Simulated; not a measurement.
# C10H20: single points with varied inputs

How do the results and run time of C10H20 respond when the settings are drawn wide?

Program: an electronic-structure code, Gaussian basis. Level of theory: the settings change from run to run. These are calculated values, not measurements.

### 1 The molecule

The structure was relaxed beforehand with PBE0-D4 in a triple-zeta def2 set.

30 atoms, charge 0, spin multiplicity 1.

Atoms are counted from 1 here; the program's logs count them from 0.

Bond lengths: C1–C2 1.531 Å, C1–H11 1.093 Å, C1–H12 1.094 Å, C1–H13 1.093 Å, C2–C3 1.522 Å, C2–C4 1.531 Å, C2–C5 1.506 Å, C3–H14 1.093 Å, C3–H15 1.093 Å, C3–H16 1.093 Å, C4–H17 1.093 Å, C4–H18 1.094 Å, C4–H19 1.093 Å, C5–C6 1.326 Å, C5–H20 1.089 Å, C6–C7 1.506 Å, C6–H21 1.089 Å, C7–C8 1.522 Å and more. Angles: C2–C1–H11 111.0°, C2–C1–H12 110.7°, C2–C1–H13 110.9°, H11–C1–H12 107.9°, H11–C1–H13 107.9°, H12–C1–H13 108.3°, C1–C2–C3 109.3°, C1–C2–C4 108.9°, C1–C2–C5 108.2°, C3–C2–C4 109.3°, C3–C2–C5 112.8°, C4–C2–C5 108.2°, C2–C3–H14 111.4°, C2–C3–H15 110.0°, C2–C3–H16 111.4°, H14–C3–H15 107.8°, H14–C3–H16 108.2°, H15–C3–H16 107.8° and more.

### 2 SVWN5/x2c-TZVPPall

Set apart from the defaults: charge +1, multiplicity 2, restricted open-shell orbitals, relativity set to none.

Input file in.yaml:

```yaml
crystal:
  periodic: [false, false, false]
  atoms:
    - {symbol: C, position_ang: [-1.719582, -1.549582, -1.876407]}
    - {symbol: C, position_ang: [-1.509117, -1.216289, -0.396585]}
    - {symbol: C, position_ang: [-0.964808, -2.441883, 0.323895]}
    - {symbol: C, position_ang: [-2.854229, -0.821146, 0.219758]}
    - {symbol: C, position_ang: [-0.585907, -0.030303, -0.308964]}
    - {symbol: C, position_ang: [0.586379, 0.029999, 0.308085]}
    - {symbol: C, position_ang: [1.509245, 1.216206, 0.396344]}
    - {symbol: C, position_ang: [0.967844, 2.439944, -0.329460]}
    - {symbol: C, position_ang: [1.713808, 1.553269, 1.876170]}
    - {symbol: C, position_ang: [2.856780, 0.819518, -0.213610]}
    - {symbol: H, position_ang: [-2.110281, -0.685846, -2.421380]}
    - {symbol: H, position_ang: [-2.434232, -2.370001, -1.989495]}
    - {symbol: H, position_ang: [-0.778847, -1.846746, -2.346170]}
    - {symbol: H, position_ang: [-0.009985, -2.762889, -0.100014]}
    - {symbol: H, position_ang: [-1.667932, -3.273681, 0.231847]}
    - {symbol: H, position_ang: [-0.816514, -2.246033, 1.388825]}
    - {symbol: H, position_ang: [-2.742194, -0.586583, 1.281067]}
    - {symbol: H, position_ang: [-3.577673, -1.635871, 0.122461]}
    - {symbol: H, position_ang: [-3.270334, 0.059182, -0.277794]}
    - {symbol: H, position_ang: [-0.959169, 0.855207, -0.821582]}
    - {symbol: H, position_ang: [0.959712, -0.855560, 0.820567]}
    - {symbol: H, position_ang: [0.823124, 2.240984, -1.394308]}
    - {symbol: H, position_ang: [1.670947, 3.271753, -0.237363]}
    - {symbol: H, position_ang: [0.011709, 2.762617, 0.090204]}
    - {symbol: H, position_ang: [2.428177, 2.373838, 1.990006]}
    - {symbol: H, position_ang: [2.102099, 0.690885, 2.424985]}
    - {symbol: H, position_ang: [0.771223, 1.851821, 2.341303]}
    - {symbol: H, position_ang: [2.749007, 0.582034, -1.274720]}
    - {symbol: H, position_ang: [3.579780, 1.634555, -0.115705]}
    - {symbol: H, position_ang: [3.270964, -0.059399, 0.288029]}
basis:
  gaussian: {orbitals: x2c-TZVPPall}
total_charge: 1
magnetization: {spin_polarized: false, initial_magnetization: 1}
hamiltonian: {xc: {name: SVWN5}, pseudopotentials: {relativity: none}}
```

On the command line:

```console
$ dft run in.yaml --threads 4 --pin off --events-out ev --progress --plain --max-ram 46080MiB --backend cuda --devices 0, --max-vram 37GiB
```

The program printed:

```text
Functional definition: SVWN5
  name "SVWN5"
  cite "Dirac, Proc. Camb. Phil. Soc. 26, 376 (1930) doi:10.1017/S0305004100016108"
  cite "Slater, Phys. Rev. 81, 385 (1951) doi:10.1103/PhysRev.81.385"
  cite "Vosko, Wilk & Nusair, Can. J. Phys. 58, 1200 (1980) doi:10.1139/p80-159"
  exchange = slater_x
  correlation = vwn5_c
2980 factors; their error is unknown
mean field evaluation 1: about -10543.1729 eV, gradient 1.4e2 eV
mean field evaluation 2: about -10452.2248 eV, gradient 2.2e2 eV
mean field evaluation 4: about -10587.1248 eV, gradient 3.6e1 eV
mean field evaluation 8: about -10590.8850 eV, gradient 3.5e-1 eV
mean field evaluation 16: about -10590.7935 eV, gradient 2.3e-2 eV
mean field evaluation 32: about -10590.7935 eV, gradient 2.8e-4 eV
mean field evaluation 64: about -10589.9395 eV, gradient 4.4e0 eV
mean field -10590.79352111 eV, -389.2044832031 hartree, gradient 5.3e-5 eV, S^2 0.750000; 10 other end points of the search recorded, 0 dependent functions left out
reference -10590.79357830 eV, -389.2044853047 hartree; 40, 39 occupied and 550, 551 virtual orbitals, 2980 factors
WARN: the results are in doubt because the basis set is contracted for relativity, which is off
Total energy: -10590.79357830 eV, -389.2044853047 hartree
In doubt: the basis set is contracted for relativity, which is off
```

It took 15 s on 1 × H100 (card shared with other runs) with 4 threads of AMD EPYC 7R13, shared host.

### 3 revPBE0/cc-pVTZ-DK

Options: atoms shaken by 0.08 Å, D4 dispersion.

Input file in.yaml:

```yaml
crystal:
  periodic: [false, false, false]
  atoms:
    - {symbol: C, position_ang: [-1.765674, -1.518009, -1.839000]}
    - {symbol: C, position_ang: [-1.465851, -1.205488, -0.444546]}
    - {symbol: C, position_ang: [-1.083006, -2.530825, 0.420826]}
    - {symbol: C, position_ang: [-2.851612, -0.770102, 0.170963]}
    - {symbol: C, position_ang: [-0.553369, -0.019381, -0.422842]}
    - {symbol: C, position_ang: [0.597652, 0.027681, 0.336066]}
    - {symbol: C, position_ang: [1.499290, 1.392169, 0.486066]}
    - {symbol: C, position_ang: [0.934121, 2.363660, -0.233448]}
    - {symbol: C, position_ang: [1.656101, 1.548393, 1.815860]}
    - {symbol: C, position_ang: [2.836090, 0.805571, -0.218947]}
    - {symbol: H, position_ang: [-2.175573, -0.651904, -2.411550]}
    - {symbol: H, position_ang: [-2.429445, -2.329054, -2.105352]}
    - {symbol: H, position_ang: [-0.892796, -1.889495, -2.331469]}
    - {symbol: H, position_ang: [-0.028285, -2.728903, -0.030118]}
    - {symbol: H, position_ang: [-1.645132, -3.247980, 0.216180]}
    - {symbol: H, position_ang: [-0.776298, -2.322023, 1.450617]}
    - {symbol: H, position_ang: [-2.717860, -0.624335, 1.299491]}
    - {symbol: H, position_ang: [-3.614193, -1.611715, 0.027462]}
    - {symbol: H, position_ang: [-3.345903, -0.085230, -0.318601]}
    - {symbol: H, position_ang: [-1.047001, 0.873754, -0.914598]}
    - {symbol: H, position_ang: [0.993584, -0.889139, 0.787811]}
    - {symbol: H, position_ang: [0.784375, 2.332723, -1.239035]}
    - {symbol: H, position_ang: [1.702790, 3.359677, -0.180895]}
    - {symbol: H, position_ang: [0.135783, 2.636207, 0.036148]}
    - {symbol: H, position_ang: [2.441405, 2.273000, 1.885198]}
    - {symbol: H, position_ang: [2.230615, 0.653009, 2.398466]}
    - {symbol: H, position_ang: [0.825363, 1.779459, 2.453692]}
    - {symbol: H, position_ang: [2.761221, 0.603401, -1.389293]}
    - {symbol: H, position_ang: [3.649159, 1.521525, -0.052448]}
    - {symbol: H, position_ang: [3.317666, -0.170144, 0.240342]}
basis:
  gaussian: {orbitals: cc-pVTZ-DK}
hamiltonian: {xc: {name: revPBE0}, dispersion: d4}
output: {forces: true}
```

Same command.

The program printed, shortened:

```text
Functional definition: revPBE0
  name "revPBE0"
  cite "Zhang & Yang, Phys. Rev. Lett. 80, 890 (1998) doi:10.1103/PhysRevLett.80.890"
  cite "Adamo & Barone, J. Chem. Phys. 110, 6158 (1999) doi:10.1063/1.478522"
  cite "Perdew, Burke & Ernzerhof, Phys. Rev. Lett. 77, 3865 (1996) doi:10.1103/PhysRevLett.77.3865"
[...]
2940 factors; their error is unknown
[...]
mean field -10693.97859053 eV, -392.9964645628 hartree, gradient 2.3e-5 eV, S^2 0.000000; 0 other end points of the search recorded, 0 dependent functions left out
[...]
reference -10693.97865029 eV, -392.9964667590 hartree; 40, 40 occupied and 540, 540 virtual orbitals, 2940 factors
Total energy: -10695.69995811 eV, -393.0597236548 hartree
Relativity: scalar
Atom 0 at    -1.765674    -1.518009    -1.839000 Å, force    -0.254560    -0.414506    -2.730797 eV/Å
[...]
Atom 20 at     0.993584    -0.889139     0.787811 Å, force    -0.155141     0.507544     0.014606 eV/Å
Atom 21 at     0.784375     2.332723    -1.239035 Å, force     0.276662    -1.228143    -3.153390 eV/Å
Atom 22 at     1.702790     3.359677    -0.180895 Å, force    -2.022810    -2.078343     0.072729 eV/Å
Atom 23 at     0.135783     2.636207     0.036148 Å, force   -11.323759     4.155429     4.743558 eV/Å
Atom 24 at     2.441405     2.273000     1.885198 Å, force     0.379393     1.344571     0.932932 eV/Å
Atom 25 at     2.230615     0.653009     2.398466 Å, force    -1.577075     1.519687    -1.596540 eV/Å
Atom 26 at     0.825363     1.779459     2.453692 Å, force    -0.641470     0.421368    -0.024556 eV/Å
Atom 27 at     2.761221     0.603401    -1.389293 Å, force    -0.214940     0.599093     2.563535 eV/Å
Atom 28 at     3.649159     1.521525    -0.052448 Å, force     0.001827     0.299319    -0.286098 eV/Å
Atom 29 at     3.317666    -0.170144     0.240342 Å, force    -1.558429     1.687152    -0.627283 eV/Å
Dipole moment:    -0.026839     0.012540    -0.014966 e Å
```

It took 6.5 s on 1 × H100 (card shared with other runs) with 4 threads of AMD EPYC 7R13, shared host.

Largest force 12.961 eV/Å, dipole 0.16 D.

### 4 BHLYP/ANO-RCC-VTZP

Options: multiplicity 3, coordinates scaled by 0.92, D4 dispersion.

Input file in.yaml:

```yaml
crystal:
  periodic: [false, false, false]
  atoms:
    - {symbol: C, position_ang: [-1.582015, -1.425615, -1.726294]}
    - {symbol: C, position_ang: [-1.388387, -1.118986, -0.364858]}
    - {symbol: C, position_ang: [-0.887624, -2.246533, 0.297983]}
    - {symbol: C, position_ang: [-2.625891, -0.755455, 0.202178]}
    - {symbol: C, position_ang: [-0.539034, -0.027879, -0.284247]}
    - {symbol: C, position_ang: [0.539469, 0.027599, 0.283438]}
    - {symbol: C, position_ang: [1.388505, 1.118909, 0.364636]}
    - {symbol: C, position_ang: [0.890416, 2.244749, -0.303103]}
    - {symbol: C, position_ang: [1.576703, 1.429008, 1.726076]}
    - {symbol: C, position_ang: [2.628237, 0.753957, -0.196521]}
    - {symbol: H, position_ang: [-1.941458, -0.630978, -2.227669]}
    - {symbol: H, position_ang: [-2.239494, -2.180401, -1.830336]}
    - {symbol: H, position_ang: [-0.716539, -1.699006, -2.158476]}
    - {symbol: H, position_ang: [-0.009186, -2.541858, -0.092013]}
    - {symbol: H, position_ang: [-1.534497, -3.011786, 0.213299]}
    - {symbol: H, position_ang: [-0.751193, -2.066351, 1.277719]}
    - {symbol: H, position_ang: [-2.522818, -0.539657, 1.178581]}
    - {symbol: H, position_ang: [-3.291459, -1.505001, 0.112664]}
    - {symbol: H, position_ang: [-3.008708, 0.054447, -0.255571]}
    - {symbol: H, position_ang: [-0.882436, 0.786791, -0.755856]}
    - {symbol: H, position_ang: [0.882935, -0.787115, 0.754921]}
    - {symbol: H, position_ang: [0.757274, 2.061706, -1.282763]}
    - {symbol: H, position_ang: [1.537271, 3.010013, -0.218374]}
    - {symbol: H, position_ang: [0.010773, 2.541608, 0.082987]}
    - {symbol: H, position_ang: [2.233923, 2.183931, 1.830806]}
    - {symbol: H, position_ang: [1.933931, 0.635614, 2.230986]}
    - {symbol: H, position_ang: [0.709526, 1.703675, 2.153998]}
    - {symbol: H, position_ang: [2.529086, 0.535471, -1.172742]}
    - {symbol: H, position_ang: [3.293397, 1.503791, -0.106448]}
    - {symbol: H, position_ang: [3.009287, -0.054647, 0.264987]}
basis:
  gaussian: {orbitals: ANO-RCC-VTZP}
magnetization: {spin_polarized: true, initial_magnetization: 2}
hamiltonian: {xc: {name: BHLYP}, dispersion: d4}
```

The command is unchanged.

The program printed:

```text
Functional definition: BHLYP
  name "BHLYP"
  cite "Becke, J. Chem. Phys. 98, 1372 (1993) doi:10.1063/1.464304"
  cite "Becke, Phys. Rev. A 38, 3098 (1988) doi:10.1103/PhysRevA.38.3098"
  cite "Lee, Yang & Parr, Phys. Rev. B 37, 785 (1988) doi:10.1103/PhysRevB.37.785"
  parameter a = 0.5
  exchange = (1 - a)*b88_x + a*exact_x
  correlation = lyp_c
3730 factors; their error is unknown
mean field evaluation 1: about -10665.0294 eV, gradient 7.0e1 eV
mean field evaluation 2: about -10661.6456 eV, gradient 7.1e1 eV
mean field evaluation 4: about -10687.2109 eV, gradient 3.9e0 eV
mean field evaluation 8: about -10687.2895 eV, gradient 1.1e-1 eV
mean field evaluation 16: about -10687.2476 eV, gradient 4.9e-4 eV
mean field -10687.24757063 eV, -392.7491041440 hartree, gradient 4.7e-5 eV, S^2 2.007905; 2 other end points of the search recorded, 0 dependent functions left out
reference -10687.24791596 eV, -392.7491168346 hartree; 41, 39 occupied and 539, 541 virtual orbitals, 3730 factors
Total energy: -10688.17692943 eV, -392.7832574500 hartree
Relativity: scalar
```

Wall time 15 s (1 × H100 (card shared with other runs) with 4 threads of AMD EPYC 7R13, shared host); peak host memory 1.7 GiB.

⟨S²⟩ 2.008.

### 5 revPBE/def2-SVP

Options: D4 dispersion.

Input file in.yaml:

```yaml
crystal:
  periodic: [false, false, false]
  atoms:
    - {symbol: C, position_ang: [-1.719582, -1.549582, -1.876407]}
    - {symbol: C, position_ang: [-1.509117, -1.216289, -0.396585]}
    - {symbol: C, position_ang: [-0.964808, -2.441883, 0.323895]}
    - {symbol: C, position_ang: [-2.854229, -0.821146, 0.219758]}
    - {symbol: C, position_ang: [-0.585907, -0.030303, -0.308964]}
    - {symbol: C, position_ang: [0.586379, 0.029999, 0.308085]}
    - {symbol: C, position_ang: [1.509245, 1.216206, 0.396344]}
    - {symbol: C, position_ang: [0.967844, 2.439944, -0.329460]}
    - {symbol: C, position_ang: [1.713808, 1.553269, 1.876170]}
    - {symbol: C, position_ang: [2.856780, 0.819518, -0.213610]}
    - {symbol: H, position_ang: [-2.110281, -0.685846, -2.421380]}
    - {symbol: H, position_ang: [-2.434232, -2.370001, -1.989495]}
    - {symbol: H, position_ang: [-0.778847, -1.846746, -2.346170]}
    - {symbol: H, position_ang: [-0.009985, -2.762889, -0.100014]}
    - {symbol: H, position_ang: [-1.667932, -3.273681, 0.231847]}
    - {symbol: H, position_ang: [-0.816514, -2.246033, 1.388825]}
    - {symbol: H, position_ang: [-2.742194, -0.586583, 1.281067]}
    - {symbol: H, position_ang: [-3.577673, -1.635871, 0.122461]}
    - {symbol: H, position_ang: [-3.270334, 0.059182, -0.277794]}
    - {symbol: H, position_ang: [-0.959169, 0.855207, -0.821582]}
    - {symbol: H, position_ang: [0.959712, -0.855560, 0.820567]}
    - {symbol: H, position_ang: [0.823124, 2.240984, -1.394308]}
    - {symbol: H, position_ang: [1.670947, 3.271753, -0.237363]}
    - {symbol: H, position_ang: [0.011709, 2.762617, 0.090204]}
    - {symbol: H, position_ang: [2.428177, 2.373838, 1.990006]}
    - {symbol: H, position_ang: [2.102099, 0.690885, 2.424985]}
    - {symbol: H, position_ang: [0.771223, 1.851821, 2.341303]}
    - {symbol: H, position_ang: [2.749007, 0.582034, -1.274720]}
    - {symbol: H, position_ang: [3.579780, 1.634555, -0.115705]}
    - {symbol: H, position_ang: [3.270964, -0.059399, 0.288029]}
basis:
  gaussian: {orbitals: def2-SVP}
hamiltonian: {xc: {name: revPBE}, dispersion: d4}
output: {forces: true}
```

On the command line:

```console
$ dft run in.yaml --threads 4 --pin off --events-out ev --progress --plain --max-ram 46080MiB --backend cpu
```

The program printed, shortened:

```text
Functional definition: revPBE
  name "revPBE"
  cite "Zhang & Yang, Phys. Rev. Lett. 80, 890 (1998) doi:10.1103/PhysRevLett.80.890"
  cite "Perdew, Burke & Ernzerhof, Phys. Rev. Lett. 77, 3865 (1996) doi:10.1103/PhysRevLett.77.3865"
[...]
2740 factors; their error is unknown
[...]
mean field -10685.39097772 eV, -392.6808756133 hartree, gradient 1.4e-5 eV, S^2 0.000000; 0 other end points of the search recorded, 0 dependent functions left out
[...]
reference -10685.39103704 eV, -392.6808777931 hartree; 40, 40 occupied and 200, 200 virtual orbitals, 2740 factors
Total energy: -10687.88749088 eV, -392.7726207795 hartree
Atom 0 at    -1.719582    -1.549582    -1.876407 Å, force     0.019586     0.023491     0.090987 eV/Å
Atom 1 at    -1.509117    -1.216289    -0.396585 Å, force    -0.005900    -0.014645     0.001134 eV/Å
[...]
Atom 20 at     0.959712    -0.855560     0.820567 Å, force     0.199376    -0.405651     0.251096 eV/Å
Atom 21 at     0.823124     2.240984    -1.394308 Å, force    -0.079077    -0.083453    -0.512265 eV/Å
Atom 22 at     1.670947     3.271753    -0.237363 Å, force     0.328008     0.420066     0.031775 eV/Å
Atom 23 at     0.011709     2.762617     0.090204 Å, force    -0.462015     0.162831     0.188642 eV/Å
Atom 24 at     2.428177     2.373838     1.990006 Å, force     0.349340     0.402072     0.077581 eV/Å
Atom 25 at     2.102099     0.690885     2.424985 Å, force     0.192592    -0.412156     0.288498 eV/Å
Atom 26 at     0.771223     1.851821     2.341303 Å, force    -0.461120     0.146150     0.244355 eV/Å
Atom 27 at     2.749007     0.582034    -1.274720 Å, force    -0.039830    -0.124369    -0.525835 eV/Å
Atom 28 at     3.579780     1.634555    -0.115705 Å, force     0.370620     0.388507     0.038614 eV/Å
Atom 29 at     3.270964    -0.059399     0.288029 Å, force     0.222235    -0.430997     0.234363 eV/Å
Dipole moment:    -0.000075     0.000048     0.000139 e Å
```

It took 5.5 s on 4 threads of AMD EPYC 7R13, shared host.

Largest force 0.706 eV/Å, dipole 0.00 D.

### 6 r2SCAN/aug-cc-pVTZ

Set apart from the defaults: multiplicity 3, a grid of angular degree 23, D4 dispersion.

in.yaml, as its differences from that of step 5:

```diff
@@ -34,4 +34,5 @@
 basis:
-  gaussian: {orbitals: def2-SVP}
-hamiltonian: {xc: {name: revPBE}, dispersion: d4}
+  gaussian: {orbitals: aug-cc-pVTZ, final_grid: {core_spheres: 8, valence_spheres: 7, degree: 23}}
+magnetization: {spin_polarized: true, initial_magnetization: 2}
+hamiltonian: {xc: {name: r2SCAN}, dispersion: d4}
 output: {forces: true}
```

On the command line:

```console
$ dft run in.yaml --threads 4 --pin off --events-out ev --progress --plain --max-ram 46080MiB --backend cuda --devices 0, --max-vram 37GiB
```

The program printed, shortened:

```text
Functional definition: r2SCAN
  name "r2SCAN"
  cite "Furness, Kaplan, Ning, Perdew & Sun, J. Phys. Chem. Lett. 11, 8208 (2020) doi:10.1021/acs.jpclett.0c02405"
  cite "Furness, Kaplan, Ning, Perdew & Sun, J. Phys. Chem. Lett. 11, 9248 (2020) doi:10.1021/acs.jpclett.0c03077"
  parent r2scan
[...]
3250 factors; their error is unknown
[...]
mean field -10689.57025773 eV, -392.8344613207 hartree, gradient 1.8e-5 eV, S^2 2.012262; 2 other end points of the search recorded, 0 dependent functions left out
[...]
reference -10689.57032361 eV, -392.8344637418 hartree; 41, 39 occupied and 879, 881 virtual orbitals, 3250 factors
Total energy: -10689.79377910 eV, -392.8426755793 hartree
Atom 0 at    -1.719582    -1.549582    -1.876407 Å, force    -0.073960    -0.055364    -0.283452 eV/Å
Atom 1 at    -1.509117    -1.216289    -0.396585 Å, force     0.328219     0.418597     0.031470 eV/Å
[...]
Atom 20 at     0.959712    -0.855560     0.820567 Å, force     0.100668     0.145960     0.003904 eV/Å
Atom 21 at     0.823124     2.240984    -1.394308 Å, force    -0.001982     0.038949     0.006416 eV/Å
Atom 22 at     1.670947     3.271753    -0.237363 Å, force    -0.018365    -0.010124    -0.006614 eV/Å
Atom 23 at     0.011709     2.762617     0.090204 Å, force     0.014414     0.028077    -0.023200 eV/Å
Atom 24 at     2.428177     2.373838     1.990006 Å, force     0.032621     0.072132     0.029251 eV/Å
Atom 25 at     2.102099     0.690885     2.424985 Å, force    -0.019173     0.023002    -0.035189 eV/Å
Atom 26 at     0.771223     1.851821     2.341303 Å, force     0.021768     0.001735    -0.005253 eV/Å
Atom 27 at     2.749007     0.582034    -1.274720 Å, force     0.008823     0.009840     0.018566 eV/Å
Atom 28 at     3.579780     1.634555    -0.115705 Å, force     0.060641     0.053720    -0.021650 eV/Å
Atom 29 at     3.270964    -0.059399     0.288029 Å, force    -0.031575     0.030850    -0.012343 eV/Å
Dipole moment:     0.000004    -0.000002    -0.000006 e Å
```

It took 17 s on 1 × H100 (card shared with other runs) with 4 threads of AMD EPYC 7R13, shared host; peak host memory 1.7 GiB.

Largest force 9.841 eV/Å, dipole 0.00 D, ⟨S²⟩ 2.012.

(Part 1 of 2 ends here.)
